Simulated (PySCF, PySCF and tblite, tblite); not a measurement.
**(CF3CH2)3N (C₆H₆F₉N): conformers and averaged spectra**

Which conformers does (CF3CH2)3N (C₆H₆F₉N) (`FC(F)(F)CN(CC(F)(F)F)CC(F)(F)F`) populate, and what do their averaged NMR parameters look like?

Computed with tblite 0.8.0 (tight binding) and PySCF 2.14.0 (DFT, with response routines of our own); each step states its level. Atoms count from 0 throughout.

## 1. The starting structure

22 atoms, charge 0, multiplicity 1; geometry from: MMFF94s geometry.

Bonds of the start (Å): C11–C12 1.55, C11–H20 1.10, C11–H21 1.09, C12–F13 1.36, C12–F14 1.35, C12–F15 1.35, C1–C4 1.53, C1–F2 1.37, C1–F3 1.35, C4–H16 1.10, C4–H17 1.10, C4–N5 1.49, C6–C7 1.55, C6–H18 1.09, C6–H19 1.11, C7–F10 1.35, C7–F8 1.35, C7–F9 1.35, F0–C1 1.34, N5–C11 1.49, N5–C6 1.50.

## 2. GFN2-xTB relaxation, conformer 1

Job settings and geometry (Å):

```
{"job": {"xc": "GFN2-xTB", "basis": "xTB", "kind": "relax"}, "charge": 0, "multiplicity": 1}
F     -2.368200    -3.012100    -0.268900
C     -1.458700    -2.148900     0.213000
F     -0.430800    -2.894200     0.731500
F     -2.022800    -1.469500     1.236600
C     -0.955600    -1.197100    -0.873800
N     -0.036800    -0.068300    -0.555100
C      1.240200    -0.564300     0.050100
C      2.416300     0.419900     0.287000
F      2.765100     1.050400    -0.850700
F      3.494400    -0.254500     0.734900
F      2.089600     1.336200     1.216100
C     -0.703300     0.969100     0.288100
C     -0.587100     2.432800    -0.200400
F     -1.186400     2.586000    -1.411000
F      0.697100     2.833900    -0.336800
F     -1.188400     3.273300     0.673900
H     -0.465100    -1.802700    -1.648300
H     -1.835200    -0.774800    -1.381300
H      1.630000    -1.352000    -0.596600
H      1.027800    -1.038000     1.025700
H     -0.354200     0.920000     1.328800
H     -1.778400     0.774100     0.336500
```

Launch:

```bash
OMP_NUM_THREADS=1 python ens_run.py task.json out
```

This one command runs the whole study; its stages follow in the order run.

Log:

```text
step      E/eV     max force
  0   -1671.88703    1.417
  1   -1672.01234    0.700
  2   -1672.09607    0.527
  3   -1672.11727    0.353
  4   -1672.14101    0.288
  5   -1672.15815    0.363
  6   -1672.17399    0.261
  7   -1672.18222    0.169
  8   -1672.18791    0.151
  9   -1672.19208    0.208
 10   -1672.19597    0.157
 11   -1672.20030    0.170
 12   -1672.20678    0.217
 13   -1672.21590    0.292
 14   -1672.22529    0.307
 15   -1672.23146    0.200
 16   -1672.23482    0.129
 17   -1672.23716    0.137
 18   -1672.23975    0.170
 19   -1672.24263    0.146
 20   -1672.24594    0.183
 21   -1672.25043    0.204
 22   -1672.25748    0.273
 23   -1672.26784    0.376
 24   -1672.27891    0.327
 25   -1672.28746    0.189
 26   -1672.29335    0.168
 27   -1672.29761    0.164
 28   -1672.30198    0.185
 29   -1672.30654    0.151
 30   -1672.31063    0.129
 31   -1672.31397    0.180
 32   -1672.31680    0.121
 33   -1672.32037    0.139
 34   -1672.32407    0.117
 35   -1672.32717    0.114
 36   -1672.32940    0.114
 37   -1672.33115    0.111
 38   -1672.33298    0.095
 39   -1672.33514    0.109
 40   -1672.33738    0.093
 41   -1672.33938    0.106
 42   -1672.34109    0.088
 43   -1672.34284    0.119
 44   -1672.34456    0.098
 45   -1672.34609    0.082
 46   -1672.34715    0.060
 47   -1672.34812    0.069
 48   -1672.34885    0.054
 49   -1672.34941    0.054
 50   -1672.34986    0.049
 51   -1672.35036    0.063
 52   -1672.35099    0.072
 53   -1672.35170    0.059
 54   -1672.35234    0.053
 55   -1672.35284    0.048
 56   -1672.35321    0.040
 57   -1672.35351    0.034
 58   -1672.35351    0.034
 59   -1672.35363    0.027
 60   -1672.35384    0.020
 61   -1672.35391    0.021
 62   -1672.35406    0.024
 63   -1672.35412    0.025
 64   -1672.35417    0.024
 65   -1672.35423    0.019
 66   -1672.35430    0.020
 67   -1672.35439    0.025
 68   -1672.35451    0.031
 69   -1672.35465    0.030
 70   -1672.35481    0.029
 71   -1672.35494    0.024
 72   -1672.35505    0.025
 73   -1672.35518    0.028
 74   -1672.35537    0.034
 75   -1672.35560    0.039
 76   -1672.35583    0.033
 77   -1672.35604    0.034
 78   -1672.35624    0.041
 79   -1672.35647    0.039
 80   -1672.35672    0.043
 81   -1672.35696    0.043
 82   -1672.35718    0.033
 83   -1672.35738    0.030
 84   -1672.35757    0.032
 85   -1672.35778    0.035
 86   -1672.35800    0.030
 87   -1672.35823    0.031
 88   -1672.35842    0.031
 89   -1672.35851    0.061
 90   -1672.35865    0.025
 91   -1672.35874    0.019
 92   -1672.35888    0.017
 93   -1672.35894    0.013
 94   -1672.35898    0.013
 95   -1672.35901    0.014
 96   -1672.35906    0.014
 97   -1672.35913    0.019
 98   -1672.35924    0.020
 99   -1672.35938    0.024
100   -1672.35953    0.024
101   -1672.35969    0.022
102   -1672.35983    0.021
103   -1672.35992    0.015
104   -1672.35996    0.012
105   -1672.35998    0.012
106   -1672.36002    0.019
107   -1672.36005    0.017
108   -1672.36010    0.013
109   -1672.36013    0.012
110   -1672.36016    0.009
111   -1672.36019    0.010
112   -1672.36021    0.009
113   -1672.36023    0.010
114   -1672.36025    0.009
115   -1672.36027    0.010
116   -1672.36029    0.008
117   -1672.36030    0.007
118   -1672.36031    0.007
119   -1672.36033    0.012
120   -1672.36035    0.014
121   -1672.36037    0.011
122   -1672.36040    0.010
123   -1672.36042    0.009
124   -1672.36044    0.011
125   -1672.36047    0.012
126   -1672.36049    0.010
127   -1672.36052    0.010
128   -1672.36054    0.014
129   -1672.36057    0.017
130   -1672.36060    0.016
131   -1672.36064    0.014
132   -1672.36068    0.012
133   -1672.36071    0.010
134   -1672.36073    0.008
135   -1672.36073    0.005
136   -1672.36074    0.005
137   -1672.36074    0.005
138   -1672.36075    0.005
139   -1672.36076    0.005
140   -1672.36076    0.004
141   -1672.36076    0.005
142   -1672.36077    0.005
143   -1672.36077    0.004
144   -1672.36078    0.005
145   -1672.36078    0.005
146   -1672.36079    0.004
```

Run time: 1.2 s. Hardware: 1 thread of Arm Neoverse V2, shared host.

Relaxing gained 0.474 eV and moved the atoms by 0.46 Å on average (rms).

**GFN2-xTB relaxation, conformer 2**

Job settings and geometry (Å):

```
{"job": {"xc": "GFN2-xTB", "basis": "xTB", "kind": "relax"}, "charge": 0, "multiplicity": 1}
F     -1.785300    -2.751700    -0.756400
C     -1.719200    -1.948700     0.325300
F     -1.925000    -2.732500     1.424200
F     -2.718900    -1.046000     0.253200
C     -0.329100    -1.273500     0.436000
N      0.025600    -0.317300    -0.657100
C     -0.726100     0.972100    -0.609200
C     -1.038800     1.710000     0.725400
F      0.076100     1.951600     1.435000
F     -1.872900     0.976800     1.510700
F     -1.654000     2.886000     0.473500
C      1.496400    -0.152200    -0.814700
C      2.364400     0.570900     0.243300
F      2.167200     1.902300     0.196800
F      3.678400     0.364700    -0.013400
F      2.108400     0.123400     1.492200
H     -0.222800    -0.792200     1.412800
H      0.397600    -2.099700     0.419900
H     -1.693700     0.773600    -1.080200
H     -0.228600     1.687600    -1.268400
H      1.663800     0.361800    -1.772800
H      1.925800    -1.147600    -0.960300
```

Log:

```text
step      E/eV     max force
  0   -1671.88666    1.542
  1   -1672.01646    0.991
  2   -1672.11645    0.414
  3   -1672.13149    0.358
  4   -1672.15927    0.302
  5   -1672.17399    0.275
  6   -1672.18548    0.217
  7   -1672.19085    0.165
  8   -1672.19515    0.151
  9   -1672.19847    0.162
 10   -1672.20174    0.151
 11   -1672.20578    0.185
 12   -1672.21212    0.259
 13   -1672.22043    0.272
 14   -1672.22795    0.200
 15   -1672.23262    0.130
 16   -1672.23538    0.100
 17   -1672.23759    0.119
 18   -1672.23960    0.105
 19   -1672.24122    0.098
 20   -1672.24288    0.098
 21   -1672.24521    0.136
 22   -1672.24865    0.186
 23   -1672.25280    0.166
 24   -1672.25657    0.128
 25   -1672.25969    0.130
 26   -1672.26264    0.138
 27   -1672.26548    0.134
 28   -1672.26802    0.131
 29   -1672.27016    0.129
 30   -1672.27221    0.109
 31   -1672.27453    0.141
 32   -1672.27701    0.143
 33   -1672.27922    0.112
 34   -1672.28109    0.088
 35   -1672.28288    0.097
 36   -1672.28465    0.103
 37   -1672.28618    0.082
 38   -1672.28700    0.117
 39   -1672.28834    0.081
 40   -1672.28936    0.070
 41   -1672.29101    0.070
 42   -1672.29180    0.065
 43   -1672.29309    0.069
 44   -1672.29431    0.083
 45   -1672.29592    0.085
 46   -1672.29720    0.072
 47   -1672.29826    0.064
 48   -1672.29917    0.069
 49   -1672.30006    0.075
 50   -1672.30070    0.101
 51   -1672.30157    0.063
 52   -1672.30238    0.061
 53   -1672.30392    0.070
 54   -1672.30503    0.078
 55   -1672.30683    0.095
 56   -1672.30828    0.083
 57   -1672.30886    0.133
 58   -1672.30980    0.149
 59   -1672.31079    0.050
 60   -1672.31139    0.036
 61   -1672.31139    0.036
 62   -1672.31155    0.029
 63   -1672.31201    0.039
 64   -1672.31219    0.041
 65   -1672.31250    0.036
 66   -1672.31272    0.035
 67   -1672.31302    0.034
 68   -1672.31336    0.048
 69   -1672.31379    0.050
 70   -1672.31426    0.050
 71   -1672.31474    0.043
 72   -1672.31525    0.051
 73   -1672.31576    0.043
 74   -1672.31620    0.043
 75   -1672.31655    0.040
 76   -1672.31689    0.047
 77   -1672.31729    0.047
 78   -1672.31784    0.053
 79   -1672.31855    0.056
 80   -1672.31929    0.055
 81   -1672.31989    0.049
 82   -1672.32028    0.044
 83   -1672.32065    0.048
 84   -1672.32113    0.056
 85   -1672.32167    0.056
 86   -1672.32222    0.064
 87   -1672.32275    0.093
 88   -1672.32333    0.051
 89   -1672.32402    0.052
 90   -1672.32506    0.087
 91   -1672.32553    0.055
 92   -1672.32623    0.059
 93   -1672.32669    0.045
 94   -1672.32696    0.052
 95   -1672.32717    0.032
 96   -1672.32732    0.024
 97   -1672.32745    0.024
 98   -1672.32758    0.022
 99   -1672.32769    0.022
100   -1672.32781    0.027
101   -1672.32798    0.029
102   -1672.32825    0.041
103   -1672.32863    0.046
104   -1672.32903    0.039
105   -1672.32935    0.043
106   -1672.32963    0.041
107   -1672.32983    0.078
108   -1672.33018    0.040
109   -1672.33050    0.038
110   -1672.33092    0.036
111   -1672.33117    0.039
112   -1672.33159    0.038
113   -1672.33183    0.031
114   -1672.33199    0.024
115   -1672.33210    0.028
116   -1672.33223    0.029
117   -1672.33237    0.024
118   -1672.33252    0.028
119   -1672.33266    0.026
120   -1672.33279    0.022
121   -1672.33292    0.024
122   -1672.33307    0.025
123   -1672.33325    0.033
124   -1672.33349    0.045
125   -1672.33376    0.039
126   -1672.33397    0.041
127   -1672.33410    0.021
128   -1672.33416    0.018
129   -1672.33422    0.015
130   -1672.33428    0.015
131   -1672.33433    0.016
132   -1672.33440    0.021
133   -1672.33450    0.026
134   -1672.33461    0.025
135   -1672.33472    0.026
136   -1672.33482    0.026
137   -1672.33494    0.026
138   -1672.33508    0.028
139   -1672.33517    0.021
140   -1672.33524    0.044
141   -1672.33530    0.023
142   -1672.33537    0.012
143   -1672.33543    0.012
144   -1672.33550    0.013
145   -1672.33554    0.012
146   -1672.33557    0.013
147   -1672.33562    0.018
148   -1672.33568    0.021
149   -1672.33573    0.018
150   -1672.33576    0.012
151   -1672.33579    0.009
152   -1672.33582    0.007
153   -1672.33583    0.008
154   -1672.33585    0.009
155   -1672.33587    0.008
156   -1672.33589    0.011
157   -1672.33591    0.010
158   -1672.33594    0.012
159   -1672.33596    0.012
160   -1672.33597    0.010
161   -1672.33599    0.008
162   -1672.33600    0.009
163   -1672.33602    0.008
164   -1672.33604    0.009
165   -1672.33606    0.009
166   -1672.33608    0.011
167   -1672.33611    0.011
168   -1672.33614    0.013
169   -1672.33618    0.017
170   -1672.33622    0.017
171   -1672.33626    0.016
172   -1672.33630    0.013
173   -1672.33632    0.012
174   -1672.33633    0.008
175   -1672.33635    0.012
176   -1672.33637    0.015
177   -1672.33640    0.013
178   -1672.33642    0.013
179   -1672.33644    0.011
180   -1672.33646    0.013
181   -1672.33649    0.014
182   -1672.33651    0.009
183   -1672.33653    0.010
184   -1672.33655    0.007
185   -1672.33656    0.009
186   -1672.33657    0.009
187   -1672.33659    0.008
188   -1672.33660    0.009
189   -1672.33661    0.008
190   -1672.33662    0.007
191   -1672.33662    0.005
192   -1672.33663    0.005
193   -1672.33663    0.006
194   -1672.33664    0.006
195   -1672.33665    0.005
196   -1672.33666    0.005
197   -1672.33666    0.006
198   -1672.33667    0.008
199   -1672.33668    0.007
200   -1672.33669    0.009
201   -1672.33670    0.007
202   -1672.33671    0.008
203   -1672.33672    0.007
204   -1672.33673    0.005
205   -1672.33674    0.004
206   -1672.33674    0.003
```

It took 1.7 s on 1 thread of Arm Neoverse V2, shared host.

Gain 0.450 eV; displacement 0.70 Å root mean square.

(Continued in part 2 of 3.)
